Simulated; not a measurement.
# Zr2NbC2: further runs on a relaxed guess

This session takes a relaxed cell of Zr2NbC2 and sets out to get its elastic tensor, see how the gap depends on the level of theory and fit an equation of state.

Computed with an electronic-structure code (DFT PBE, scalar-relativistic, plane waves, PAW, unless a step names another level, unless a step's input says otherwise).

1 further run of the same task is left out (set aside as unsound or not needed). Runs told in other sessions of the task aren't counted.

## (1) Starting point

It takes space group P-3m1 (No. 164, trigonal). Conventional cell: a = 3.292 Å, b = 3.292 Å, c = 7.850 Å, α = 90.00°, β = 90.00°, γ = 120.00°. Zr (site symmetry 3m) has 3 C at 2.25 Å in its first shell of neighbours. Nb (site symmetry -3m) has 6 C at 2.29 Å in its first shell of neighbours. Around C (site symmetry 3m) lie 3 Zr at 2.25 Å and 3 Nb at 2.29 Å.

Coordinates:

```xyz
5
Lattice="3.2923 0.0000 0.0000 -1.6462 2.8512 0.0000 0.0000 0.0000 7.8499" Properties=species:S:1:pos:R:3 pbc="T T T"
Zr    1.6462    0.9504    5.3657
Zr    0.0000    1.9008    2.4842
Nb    0.0000    0.0000    0.0000
C     1.6462    0.9504    1.2838
C     0.0000    1.9008    6.5661
```

It is the end of an earlier relaxation with the same method, from a database cell with other species swapped in; it is a trial structure. At a tolerance of 0.05 Å it has space group P-3m1 (No. 164); it has 14.74 Å³/atom, an uncorrected energy of -0.65 eV/atom over the elements and, on its mesh, gap none (metal).

## (2) Strained cells: the elastic tensor

Contents of input.yaml:

```yaml
crystal:
  lattice:
    - [3.291409827, 0.0, 0.0]
    - [-1.6457049135, 2.8504445244, 0.0]
    - [0.0, 0.0, 7.8661124458]
  atoms:
    - { symbol: Zr, position: [0.6666666667, 0.3333333333, 0.6835220354] }
    - { symbol: Zr, position: [0.3333333333, 0.6666666667, 0.3164779646] }
    - { symbol: Nb, position: [0.0, 0.0, 0.0] }
    - { symbol: C, position: [0.6666666667, 0.3333333333, 0.1635133399] }
    - { symbol: C, position: [0.3333333333, 0.6666666667, 0.8364866601] }
basis:
  ecutwfc: 420
kpoints:
  mp_grid: { grid: [12, 12, 6] }
hamiltonian:
  xc: pbe
scf:
  occupations: { method: fermi_dirac, width: 0.15 }
output:
  forces: true
  stress: true
  eigenvalues: true
elastic:
  mode: relaxed_ion
  amplitude: 0.005
  stencil: two_point
```

The run is started by

```console
$ dft run input.yaml --threads 1 --pin off --max-ram 2560MiB --backend cpu --events-out ev --progress --plain --runs-dir out
```

The log of the run:

```text
Warning: RAYON_NUM_THREADS=1 ignored (pool sized by the plan → 1); use --threads N
band count auto-derived: 31 (N_el = 45.0; filled up to band 23; 28 by the electrons, moments and atoms)
Engine: dft, x86_64-unknown-linux-gnu
Pseudopotentials: kind: paw
Pseudopotential: Zr, paw, valence charge 12, recommended cutoff 420 eV (normal), Zr.paw
Pseudopotential: Nb, paw, valence charge 13, recommended cutoff 420 eV (normal), Nb.paw
Pseudopotential: C, paw, valence charge 4, recommended cutoff 420 eV (normal), C.paw
Functional definition: PBE
  parameter kappa = 0.804
  parameter beta = 0.06672455060314922
  exchange = pbe_x(kappa = kappa, mu = beta*pi^2/3)
  correlation = pbe_c(beta = beta)
Crystal: 5 atoms, lattice volume = 73.800 Å³
Basis set: ecut = 420 eV, 1467 PW (Γ), exchange–correlation on 48×48×108 points (8 copies of the dense FFT grid, shifted against one another)
Bands: 31, of which v1, the nominal top of the filled ones, is band 23 counted from 1 (22 counted from 0)
Symmetry: 12 space group operations
Space group: P-3m1 (ITA 164), of the structure as read, at distance tolerance 4.2e-5 Å
k-points: 100 of 864
Non-local potential: Zr, projectors of the file, l = 0: 3, l = 1: 2, l = 2: 2, l = 3: 2
Non-local potential: Nb, projectors of the file, l = 0: 3, l = 1: 2, l = 2: 2, l = 3: 1
Non-local potential: C, projectors of the file, l = 0: 2, l = 1: 2, l = 2: 1
PAW form: soft (Blöchl's): semilocal exchange-correlation on the pseudo side does not see the compensation charge
PAW one-centre angular grid: Zr, 590 points (default); XC on 64 Gauss nodes
PAW one-centre angular grid: Nb, 590 points (default); XC on 64 Gauss nodes
PAW one-centre angular grid: C, 110 points (default); XC on 64 Gauss nodes
Initial density: superposition of atomic densities (neutral atoms: chi_scale 0, normalization atom), corrected by the library's trained network
Initial wavefunctions: pseudopotential atomic-orbital guess
Functional: x = pbe(κ = 0.804, μ = 0.2195149727645171), c = pbe(β = 0.06672455060314922)
SCF iter   1: F=—  HF=-13425.198889 eV  |F-HF|=—  |Δ(HF+E_count)|=         —  Δρ=4.03e-3  dr2=2.22e-2  ethr=1.77e-3  ⟨swp⟩=5.0  Hψ=12619  notcnv=0
preconditioner: auto → Kerker (q_TF=auto, 2.512 Å⁻¹)  [metal: Δε(μ)=0.029 eV  Ē_g=7.060 eV  σ=0.150 eV  W_gap=0.05  n_scr=24 (ndim 8)  ℏωp=19.8 eV  f_vac=0.000  D(μ)=2.43/eV (n_scr^D=24)]
SCF iter   2: F=—  HF=-13425.197702 eV  |F-HF|=—  |Δ(HF+E_count)|=   1.19e-3  Δρ=2.31e-3  dr2=7.86e-3  ethr=4.92e-5  ⟨swp⟩=1.1  Hψ=3905  notcnv=0
SCF iter   3: F=—  HF=-13425.197421 eV  |F-HF|=—  |Δ(HF+E_count)|=   2.81e-4  Δρ=2.96e-4  dr2=5.01e-5  ethr=1.75e-5  ⟨swp⟩=1.1  Hψ=3122  notcnv=0
SCF iter   4: F=—  HF=-13425.197439 eV  |F-HF|=—  |Δ(HF+E_count)|=   1.87e-5  Δρ=8.74e-5  dr2=9.59e-6  ethr=1.11e-7  ⟨swp⟩=2.1  Hψ=5167  notcnv=0
SCF iter   5: F=—  HF=-13425.197439 eV  |F-HF|=—  |Δ(HF+E_count)|=   3.38e-7  Δρ=1.94e-5  dr2=3.98e-7  ethr=2.13e-8  ⟨swp⟩=1.0  Hψ=3103  notcnv=0
SCF iter   6: F=—  HF=-13425.197438 eV  |F-HF|=—  |Δ(HF+E_count)|=   7.46e-7  Δρ=3.99e-6  dr2=1.10e-8  ethr=8.83e-10  ⟨swp⟩=2.5  Hψ=4198  notcnv=0
SCF iter   7: F=—  HF=-13425.197438 eV  |F-HF|=—  |Δ(HF+E_count)|=  1.93e-10  Δρ=9.10e-7  dr2=8.34e-10  ethr=2.45e-11  ⟨swp⟩=2.6  Hψ=4966  notcnv=0
SCF iter   8: F=—  HF=-13425.197438 eV  |F-HF|=—  |Δ(HF+E_count)|=  2.18e-11  Δρ=1.86e-7  dr2=3.94e-11  ethr=1.85e-12  ⟨swp⟩=2.7  Hψ=4640  notcnv=0
SCF iter   9: F=—  HF=-13425.197438 eV  |F-HF|=—  |Δ(HF+E_count)|=  3.64e-12  Δρ=4.13e-8  dr2=3.98e-12  ethr=8.76e-14 (applied; sched 1.00e-12)  ⟨swp⟩=2.1  Hψ=3738  notcnv=0
SCF iter  10: F=—  HF=-13425.197438 eV  |F-HF|=—  |Δ(HF+E_count)|=  3.64e-12  Δρ=9.48e-9  dr2=1.32e-13  ethr=8.84e-15 (applied; sched 1.00e-12)  ⟨swp⟩=2.3  Hψ=4312  notcnv=0
SCF iter  11: F=-13425.197438 eV  HF=-13425.197438 eV  |F-HF|=1.82e-12  |Δ(HF+E_count)|=  1.82e-12  Δρ=2.38e-9  dr2=5.79e-15  ethr=1.00e-12  ⟨swp⟩=4.0  Hψ=8540  notcnv=0
the search or the solves at the SCF's close seem to have found levels that the self-consistency loop had missed (the run counts 1). By its estimate they hold under 1e-12 electrons; where the run keeps them, the occupations were computed again with them
SCF 1 converged in 11 iterations: F = -13425.197438 eV  dr2 = 5.79e-15
relax step   1: F+E_penalty+E_count = -13425.19743833 eV  Δ(F+E_penalty+E_count) = +0.000e0 eV  max|allowed force component| = 1.709e-4 eV/Å  Δτ_max = 0.0000 Å  (11 SCF iters, accepted)
Initial density: handed on by an earlier stage of this run
Initial wavefunctions: pseudopotential atomic-orbital guess (no wavefunctions were taken with the density)
iter 1 solved again at ethr=8.84e-8 eV; its pass at ethr=3.10e-3 eV (dr2=3.98e-5 eV) is discarded
SCF iter   1: F=—  HF=-13425.197415 eV  |F-HF|=—  |Δ(HF+E_count)|=         —  Δρ=2.30e-5  dr2=3.49e-6  ethr=8.84e-8  ⟨swp⟩=3.2  Hψ=20424  notcnv=0
preconditioner: auto → Kerker (q_TF=auto, 2.512 Å⁻¹)  [metal: Δε(μ)=0.015 eV  Ē_g=7.061 eV  σ=0.150 eV  W_gap=0.02  n_scr=24 (ndim 8)  ℏωp=19.8 eV  f_vac=0.000  D(μ)=2.46/eV (n_scr^D=24)]
SCF iter   2: F=—  HF=-13425.197438 eV  |F-HF|=—  |Δ(HF+E_count)|=   2.34e-5  Δρ=1.33e-5  dr2=1.31e-6  ethr=7.75e-9  ⟨swp⟩=1.0  Hψ=3103  notcnv=0
SCF iter   3: F=—  HF=-13425.197438 eV  |F-HF|=—  |Δ(HF+E_count)|=   1.20e-7  Δρ=2.28e-6  dr2=5.41e-9  ethr=2.90e-9  ⟨swp⟩=1.1  Hψ=3126  notcnv=0
SCF iter   4: F=—  HF=-13425.197438 eV  |F-HF|=—  |Δ(HF+E_count)|=   1.86e-9  Δρ=6.03e-7  dr2=1.20e-9  ethr=1.20e-11  ⟨swp⟩=2.0  Hψ=5057  notcnv=0
SCF iter   5: F=—  HF=-13425.197438 eV  |F-HF|=—  |Δ(HF+E_count)|=  1.56e-10  Δρ=1.61e-7  dr2=2.66e-11  ethr=2.66e-12  ⟨swp⟩=2.0  Hψ=3853  notcnv=0
SCF iter   6: F=—  HF=-13425.197438 eV  |F-HF|=—  |Δ(HF+E_count)|=  3.64e-12  Δρ=4.00e-8  dr2=2.47e-12  ethr=5.90e-14 (applied; sched 1.00e-12)  ⟨swp⟩=2.5  Hψ=4731  notcnv=0
SCF iter   7: F=-13425.197438 eV  HF=-13425.197438 eV  |F-HF|=7.28e-12  |Δ(HF+E_count)|=  3.64e-12  Δρ=6.36e-9  dr2=5.44e-14  ethr=1.00e-12  ⟨swp⟩=3.1  Hψ=11644  notcnv=0
SCF 2 converged in 7 iterations: F = -13425.197438 eV  dr2 = 5.44e-14
relax step   2: F+E_penalty+E_count = -13425.19743833 eV  Δ(F+E_penalty+E_count) = -1.794e-9 eV  max|allowed force component| = 4.314e-5 eV/Å  Δτ_max = 0.0000 Å  (7 SCF iters, accepted)
iter 1 solved again at ethr=1.37e-7 eV; its pass at ethr=3.10e-3 eV (dr2=6.15e-5 eV) is discarded
SCF iter   1: F=—  HF=-13425.197417 eV  |F-HF|=—  |Δ(HF+E_count)|=         —  Δρ=6.84e-7  dr2=9.77e-10  ethr=1.37e-7  ⟨swp⟩=3.0  Hψ=19845  notcnv=0
eigensolver tolerance schedule: the retry pair's looser diagonalisation over-reported the residual by 62947.78 of it (diagonalisation noise at an unbounded share of the residual, at the tolerance the schedule requests for it); recorded, not acted on — ethr = c·dr2/N_el stays at c = 1.0e-1
preconditioner: auto → Kerker (q_TF=auto, 2.512 Å⁻¹)  [metal: Δε(μ)=0.014 eV  Ē_g=7.061 eV  σ=0.150 eV  W_gap=0.02  n_scr=24 (ndim 8)  ℏωp=19.8 eV  f_vac=0.000  D(μ)=2.46/eV (n_scr^D=24)]
SCF iter   2: F=—  HF=-13425.197438 eV  |F-HF|=—  |Δ(HF+E_count)|=   2.15e-5  Δρ=2.87e-7  dr2=1.38e-10  ethr=2.17e-12  ⟨swp⟩=3.6  Hψ=7946  notcnv=0
SCF iter   3: F=—  HF=-13425.197438 eV  |F-HF|=—  |Δ(HF+E_count)|=  3.64e-12  Δρ=1.98e-7  dr2=7.04e-11  ethr=3.07e-13 (applied; sched 1.00e-12)  ⟨swp⟩=1.0  Hψ=3100  notcnv=0
SCF iter   4: F=—  HF=-13425.197438 eV  |F-HF|=—  |Δ(HF+E_count)|=    0.00e0  Δρ=1.04e-7  dr2=2.27e-11  ethr=1.56e-13 (applied; sched 1.00e-12)  ⟨swp⟩=1.0  Hψ=3100  notcnv=0
SCF iter   5: F=—  HF=-13425.197438 eV  |F-HF|=—  |Δ(HF+E_count)|=  3.64e-12  Δρ=9.38e-8  dr2=1.86e-11  ethr=5.03e-14 (applied; sched 1.00e-12)  ⟨swp⟩=1.0  Hψ=3100  notcnv=0
SCF iter   6: F=—  HF=-13425.197438 eV  |F-HF|=—  |Δ(HF+E_count)|=  5.46e-12  Δρ=1.43e-7  dr2=4.28e-11  ethr=4.13e-14 (applied; sched 1.00e-12)  ⟨swp⟩=1.0  Hψ=3100  notcnv=0  recentre
SCF iter   7: F=—  HF=-13425.197438 eV  |F-HF|=—  |Δ(HF+E_count)|=  1.82e-12  Δρ=5.47e-8  dr2=6.24e-12  ethr=9.52e-14 (applied; sched 1.00e-12)  ⟨swp⟩=1.0  Hψ=3100  notcnv=0
SCF iter   8: F=—  HF=-13425.197438 eV  |F-HF|=—  |Δ(HF+E_count)|=  7.28e-12  Δρ=2.54e-8  dr2=1.45e-12  ethr=1.39e-14 (applied; sched 1.00e-12)  ⟨swp⟩=1.0  Hψ=3100  notcnv=0
SCF iter   9: F=—  HF=-13425.197438 eV  |F-HF|=—  |Δ(HF+E_count)|=  3.64e-12  Δρ=1.32e-8  dr2=3.85e-13  ethr=3.23e-15 (applied; sched 1.00e-12)  ⟨swp⟩=1.0  Hψ=3100  notcnv=0
iter 10 did not close the SCF: its close was put off for the readings that it lacked (scf_convergence_deferred on its scf_iter line)
SCF iter  10: F=-13425.197438 eV  HF=-13425.197438 eV  |F-HF|=5.46e-12  |Δ(HF+E_count)|=  1.82e-12  Δρ=9.00e-10  dr2=8.75e-16  ethr=8.56e-16 (applied; sched 1.00e-12)  ⟨swp⟩=1.2  Hψ=3121  notcnv=0
iter 11 did not close the SCF: its close was put off for the readings that it lacked (scf_convergence_deferred on its scf_iter line)
SCF iter  11: F=-13425.197438 eV  HF=-13425.197438 eV  |F-HF|=1.82e-12  |Δ(HF+E_count)|=  1.82e-12  Δρ=3.14e-10  dr2=1.11e-16  ethr=2.22e-16 (applied; sched 1.00e-12)  ⟨swp⟩=1.0  Hψ=3100  notcnv=0
iter 12 did not close the SCF: its close was put off for the readings that it lacked (scf_convergence_deferred on its scf_iter line)
SCF iter  12: F=-13425.197438 eV  HF=-13425.197438 eV  |F-HF|=5.46e-12  |Δ(HF+E_count)|=  1.82e-12  Δρ=1.25e-10  dr2=1.85e-17  ethr=2.22e-16 (applied; sched 1.00e-12)  ⟨swp⟩=1.0  Hψ=3100  notcnv=0
iter 13 did not close the SCF: its close was put off for the readings that it lacked (scf_convergence_deferred on its scf_iter line)
SCF iter  13: F=-13425.197438 eV  HF=-13425.197438 eV  |F-HF|=5.46e-12  |Δ(HF+E_count)|=  3.64e-12  Δρ=4.89e-11  dr2=2.06e-18  ethr=2.22e-16 (applied; sched 1.00e-12)  ⟨swp⟩=1.0  Hψ=3100  notcnv=0
SCF iter  14: F=-13425.197438 eV  HF=-13425.197438 eV  |F-HF|=3.64e-12  |Δ(HF+E_count)|=  5.46e-12  Δρ=1.05e-11  dr2=2.99e-19  ethr=1.00e-12  ⟨swp⟩=1.1  Hψ=6614  notcnv=0
SCF 3 converged in 14 iterations: F = -13425.197438 eV  dr2 = 2.99e-19
Crystal: 5 atoms, lattice volume = 73.431 Å³
Basis set: ecut = 420 eV, 1463 PW (Γ), exchange–correlation on 48×48×108 points (8 copies of the dense FFT grid, shifted against one another)
Symmetry: 4 space group operations
k-points: 242 of 864
iter 1 solved again at ethr=7.08e-5 eV; its pass at ethr=3.10e-3 eV (dr2=3.19e-2 eV) is discarded
SCF iter   1: F=—  HF=-13425.208121 eV  |F-HF|=—  |Δ(HF+E_count)|=         —  Δρ=7.19e-3  dr2=3.15e-2  ethr=7.08e-5  ⟨swp⟩=1.6  Hψ=37973  notcnv=0
preconditioner: auto → Kerker (q_TF=auto, 2.514 Å⁻¹)  [metal: Δε(μ)=0.004 eV  Ē_g=7.118 eV  σ=0.150 eV  W_gap=0.01  n_scr=24 (ndim 8)  ℏωp=19.9 eV  f_vac=0.000  D(μ)=2.46/eV (n_scr^D=24)]
SCF iter   2: F=—  HF=-13425.198600 eV  |F-HF|=—  |Δ(HF+E_count)|=   9.52e-3  Δρ=3.58e-3  dr2=8.10e-3  ethr=6.99e-5  ⟨swp⟩=2.0  Hψ=12980  notcnv=0
SCF iter   3: F=—  HF=-13425.195326 eV  |F-HF|=—  |Δ(HF+E_count)|=   3.27e-3  Δρ=3.65e-4  dr2=1.05e-4  ethr=1.80e-5  ⟨swp⟩=2.0  Hψ=13006  notcnv=0
SCF iter   4: F=—  HF=-13425.195315 eV  |F-HF|=—  |Δ(HF+E_count)|=   1.06e-5  Δρ=6.63e-5  dr2=3.66e-6  ethr=2.33e-7  ⟨swp⟩=2.6  Hψ=12237  notcnv=0
SCF iter   5: F=—  HF=-13425.195338 eV  |F-HF|=—  |Δ(HF+E_count)|=   2.23e-5  Δρ=1.34e-5  dr2=1.24e-7  ethr=8.14e-9  ⟨swp⟩=2.4  Hψ=12221  notcnv=0
SCF iter   6: F=—  HF=-13425.195338 eV  |F-HF|=—  |Δ(HF+E_count)|=   3.78e-9  Δρ=3.18e-6  dr2=7.26e-9  ethr=2.76e-10  ⟨swp⟩=2.4  Hψ=10694  notcnv=0
SCF iter   7: F=—  HF=-13425.195338 eV  |F-HF|=—  |Δ(HF+E_count)|=  7.09e-10  Δρ=6.66e-7  dr2=3.05e-10  ethr=1.61e-11  ⟨swp⟩=2.3  Hψ=11694  notcnv=0
SCF iter   8: F=—  HF=-13425.195338 eV  |F-HF|=—  |Δ(HF+E_count)|=  2.91e-11  Δρ=1.41e-7  dr2=1.97e-11  ethr=6.79e-13 (applied; sched 1.00e-12)  ⟨swp⟩=2.8  Hψ=11450  notcnv=0
SCF iter   9: F=—  HF=-13425.195338 eV  |F-HF|=—  |Δ(HF+E_count)|=  3.64e-12  Δρ=3.32e-8  dr2=1.49e-12  ethr=4.37e-14 (applied; sched 1.00e-12)  ⟨swp⟩=2.9  Hψ=12560  notcnv=0
SCF iter  10: F=-13425.195338 eV  HF=-13425.195338 eV  |F-HF|=0.00e0  |Δ(HF+E_count)|=  3.64e-12  Δρ=6.61e-9  dr2=4.73e-14  ethr=1.00e-12  ⟨swp⟩=3.0  Hψ=27049  notcnv=0
SCF 4 converged in 10 iterations: F = -13425.195338 eV  dr2 = 4.73e-14
relax step   1: F+E_penalty+E_count = -13425.19533761 eV  Δ(F+E_penalty+E_count) = +0.000e0 eV  max|allowed force component| = 5.708e-2 eV/Å  Δτ_max = 0.0000 Å  (10 SCF iters, accepted)
[... from here on, the SCF cycles and remarks between the steps are left out ...]
relax step   2: F+E_penalty+E_count = -13425.19413483 eV  Δ(F+E_penalty+E_count) = +1.203e-3 eV  max|allowed force component| = 1.396e-1 eV/Å  Δτ_max = 0.0158 Å  (10 SCF iters, rejected (line search))
relax step   3: F+E_penalty+E_count = -13425.19563575 eV  Δ(F+E_penalty+E_count) = -2.981e-4 eV  max|allowed force component| = 1.393e-3 eV/Å  Δτ_max = 0.0051 Å  (10 SCF iters, accepted)
relax step   4: F+E_penalty+E_count = -13425.19563674 eV  Δ(F+E_penalty+E_count) = -9.945e-7 eV  max|allowed force component| = 6.390e-5 eV/Å  Δτ_max = 0.0004 Å  (7 SCF iters, accepted)
relax step   5: F+E_penalty+E_count = -13425.19563674 eV  Δ(F+E_penalty+E_count) = -6.876e-10 eV  max|allowed force component| = 1.263e-6 eV/Å  Δτ_max = 0.0000 Å  (9 SCF iters, accepted)
relax step   1: F+E_penalty+E_count = -13425.19536219 eV  Δ(F+E_penalty+E_count) = +0.000e0 eV  max|allowed force component| = 5.548e-2 eV/Å  Δτ_max = 0.0000 Å  (10 SCF iters, accepted)
relax step   2: F+E_penalty+E_count = -13425.19564748 eV  Δ(F+E_penalty+E_count) = -2.853e-4 eV  max|allowed force component| = 2.071e-3 eV/Å  Δτ_max = 0.0051 Å  (9 SCF iters, accepted)
relax step   3: F+E_penalty+E_count = -13425.19564797 eV  Δ(F+E_penalty+E_count) = -4.975e-7 eV  max|allowed force component| = 8.515e-4 eV/Å  Δτ_max = 0.0002 Å  (7 SCF iters, accepted)
relax step   4: F+E_penalty+E_count = -13425.19564803 eV  Δ(F+E_penalty+E_count) = -5.282e-8 eV  max|allowed force component| = 4.373e-5 eV/Å  Δτ_max = 0.0001 Å  (10 SCF iters, accepted)
relax step   1: F+E_penalty+E_count = -13425.19555804 eV  Δ(F+E_penalty+E_count) = +0.000e0 eV  max|allowed force component| = 6.439e-2 eV/Å  Δτ_max = 0.0000 Å  (11 SCF iters, accepted)
relax step   2: F+E_penalty+E_count = -13425.19359552 eV  Δ(F+E_penalty+E_count) = +1.963e-3 eV  max|allowed force component| = 1.780e-1 eV/Å  Δτ_max = 0.0186 Å  (10 SCF iters, rejected (line search))
relax step   3: F+E_penalty+E_count = -13425.19592851 eV  Δ(F+E_penalty+E_count) = -3.705e-4 eV  max|allowed force component| = 2.184e-4 eV/Å  Δτ_max = 0.0052 Å  (10 SCF iters, accepted)
relax step   4: F+E_penalty+E_count = -13425.19592851 eV  Δ(F+E_penalty+E_count) = -6.676e-9 eV  max|allowed force component| = 2.361e-6 eV/Å  Δτ_max = 0.0000 Å  (10 SCF iters, accepted)
relax step   1: F+E_penalty+E_count = -13425.19557637 eV  Δ(F+E_penalty+E_count) = +0.000e0 eV  max|allowed force component| = 6.365e-2 eV/Å  Δτ_max = 0.0000 Å  (11 SCF iters, accepted)
relax step   2: F+E_penalty+E_count = -13425.19595491 eV  Δ(F+E_penalty+E_count) = -3.785e-4 eV  max|allowed force component| = 3.294e-3 eV/Å  Δτ_max = 0.0052 Å  (9 SCF iters, accepted)
relax step   3: F+E_penalty+E_count = -13425.19595593 eV  Δ(F+E_penalty+E_count) = -1.017e-6 eV  max|allowed force component| = 4.523e-6 eV/Å  Δτ_max = 0.0003 Å  (8 SCF iters, accepted)
relax step   1: F+E_penalty+E_count = -13425.19672712 eV  Δ(F+E_penalty+E_count) = +0.000e0 eV  max|allowed force component| = 5.790e-2 eV/Å  Δτ_max = 0.0000 Å  (9 SCF iters, accepted)
iter 1 solved again at ethr=1.10e-6 eV; its pass at ethr=3.10e-3 eV (dr2=4.96e-4 eV) is discarded
SCF iter   1: F=—  HF=-13425.197102 eV  |F-HF|=—  |Δ(HF+E_count)|=         —  Δρ=1.17e-3  dr2=5.11e-4  ethr=1.10e-6  ⟨swp⟩=2.0  Hψ=34184  notcnv=0
preconditioner: auto → Kerker (q_TF=auto, 2.512 Å⁻¹)  [metal: Δε(μ)=0.021 eV  Ē_g=7.059 eV  σ=0.150 eV  W_gap=0.04  n_scr=24 (ndim 8)  ℏωp=19.8 eV  f_vac=0.000  D(μ)=2.47/eV (n_scr^D=24)]
SCF iter   2: F=—  HF=-13425.197007 eV  |F-HF|=—  |Δ(HF+E_count)|=   9.44e-5  Δρ=6.56e-4  dr2=1.79e-4  ethr=1.10e-6  ⟨swp⟩=1.0  Hψ=7502  notcnv=0
SCF iter   3: F=—  HF=-13425.196966 eV  |F-HF|=—  |Δ(HF+E_count)|=   4.17e-5  Δρ=6.61e-5  dr2=2.13e-6  ethr=3.97e-7  ⟨swp⟩=3.0  Hψ=13298  notcnv=0
SCF iter   4: F=—  HF=-13425.196988 eV  |F-HF|=—  |Δ(HF+E_count)|=   2.28e-5  Δρ=1.08e-5  dr2=7.83e-8  ethr=4.73e-9  ⟨swp⟩=2.0  Hψ=10660  notcnv=0
SCF iter   5: F=—  HF=-13425.196988 eV  |F-HF|=—  |Δ(HF+E_count)|=   1.52e-9  Δρ=1.84e-6  dr2=2.17e-9  ethr=1.74e-10  ⟨swp⟩=2.0  Hψ=12528  notcnv=0
SCF iter   6: F=—  HF=-13425.196988 eV  |F-HF|=—  |Δ(HF+E_count)|=  1.69e-10  Δρ=4.15e-7  dr2=1.17e-10  ethr=4.83e-12  ⟨swp⟩=2.2  Hψ=11716  notcnv=0
SCF iter   7: F=—  HF=-13425.196988 eV  |F-HF|=—  |Δ(HF+E_count)|=  1.82e-12  Δρ=6.85e-8  dr2=3.21e-12  ethr=2.60e-13 (applied; sched 1.00e-12)  ⟨swp⟩=2.4  Hψ=12353  notcnv=0
SCF iter   8: F=—  HF=-13425.196988 eV  |F-HF|=—  |Δ(HF+E_count)|=  7.28e-12  Δρ=1.34e-8  dr2=1.40e-13  ethr=7.13e-15 (applied; sched 1.00e-12)  ⟨swp⟩=2.5  Hψ=11869  notcnv=0
SCF iter   9: F=-13425.196988 eV  HF=-13425.196988 eV  |F-HF|=3.64e-12  |Δ(HF+E_count)|=  3.64e-12  Δρ=2.45e-9  dr2=6.32e-15  ethr=1.00e-12  ⟨swp⟩=4.0  Hψ=20261  notcnv=0
SCF 25 converged in 9 iterations: F = -13425.196988 eV  dr2 = 6.32e-15
relax step   2: F+E_penalty+E_count = -13425.19698839 eV  Δ(F+E_penalty+E_count) = -2.613e-4 eV  max|allowed force component| = 5.750e-2 eV/Å  Δτ_max = 0.0158 Å  (9 SCF iters, accepted)
SCF iter   1: F=—  HF=-13425.197340 eV  |F-HF|=—  |Δ(HF+E_count)|=         —  Δρ=4.60e-4  dr2=9.28e-5  ethr=1.24e-6  ⟨swp⟩=8.8  Hψ=27536  notcnv=0
preconditioner: auto → Kerker (q_TF=auto, 2.512 Å⁻¹)  [metal: Δε(μ)=0.004 eV  Ē_g=7.060 eV  σ=0.150 eV  W_gap=0.01  n_scr=24 (ndim 8)  ℏωp=19.8 eV  f_vac=0.000  D(μ)=2.46/eV (n_scr^D=24)]
SCF iter   2: F=—  HF=-13425.197342 eV  |F-HF|=—  |Δ(HF+E_count)|=   2.36e-6  Δρ=2.52e-4  dr2=3.02e-5  ethr=2.06e-7  ⟨swp⟩=1.0  Hψ=9439  notcnv=0
SCF iter   3: F=—  HF=-13425.197334 eV  |F-HF|=—  |Δ(HF+E_count)|=   8.19e-6  Δρ=2.33e-5  dr2=3.13e-7  ethr=6.71e-8  ⟨swp⟩=2.0  Hψ=9649  notcnv=0
SCF iter   4: F=—  HF=-13425.197332 eV  |F-HF|=—  |Δ(HF+E_count)|=   1.74e-6  Δρ=4.46e-6  dr2=1.28e-8  ethr=6.95e-10  ⟨swp⟩=2.8  Hψ=12374  notcnv=0
SCF iter   5: F=—  HF=-13425.197332 eV  |F-HF|=—  |Δ(HF+E_count)|=  8.91e-11  Δρ=7.70e-7  dr2=3.50e-10  ethr=2.84e-11  ⟨swp⟩=2.1  Hψ=11859  notcnv=0
SCF iter   6: F=—  HF=-13425.197332 eV  |F-HF|=—  |Δ(HF+E_count)|=  3.09e-11  Δρ=1.66e-7  dr2=2.70e-11  ethr=7.77e-13 (applied; sched 1.00e-12)  ⟨swp⟩=1.7  Hψ=8207  notcnv=0
Step cancelled. What follows is not a result of the run: it is the report of the last solve that finished, which converged after 9 SCF iterations.
Free energy (F): -13425.196988 eV
Harris-Foulkes:  -13425.196988 eV  (|F-HF|=3.64e-12)
Internal energy: -13425.013711 eV  (E = F + TS)
E sigma→0 (E₀):  -13425.105349 eV
Entropy (-TS):   -0.183278 eV (-36.656 meV/atom)
Fermi energy:    15.290086 eV
--- Per-component energies (eV) ---
  E_band       = -217.787248
  E_kinetic    = 1239.101315
  E_local      = -2366.088104  (includes V_loc(G=0)·N_el)
  E_nonlocal   = 328.569054
  E_hartree    = 788.395746
  E_xc         = -597.859579
  E_vxc        = -717.830676  (∫ρ·V_xc dr)
  E_paw        = -9177.431245  (= ΣΔE_a)
  E_vpaw       = -278.330404  (= ΣTr[D̂ρ^β])
  E_aug_tail   = 0.000073  (compensation charges beyond the density's cutoff)
  E_ewald      = -3639.700971
  E_smearing   = -0.183278  (= −TS)
  E_closure    = 0.000000  (closes the sum)
  Σ components = -13425.196988   (vs F -13425.196988, Δ=0.00e0)
--- Forces (eV/Å), atoms counted from 1 ---
  atom   1  Zr     0.00000000     0.05750284     0.00064955
  atom   2  Zr     0.00000000    -0.05750284    -0.00064955
  atom   3  Nb     0.00000000     0.00000000     0.00000000
  atom   4  C      0.00000000     0.05443705    -0.00010814
  atom   5  C      0.00000000    -0.05443705     0.00010814
  max |Σ_I F_I| component: 6.94e-18 eV/Å
End of that report.
Error: SIGTERM received: cancelled by the caller after 6 completed SCF iterations
```

Wall time 17 min (1 thread of Intel Xeon at 2.50GHz (Skylake/Cascade Lake), shared host).

The run hit its time limit, so its numbers aren't used.

[end of part 1 of 3]
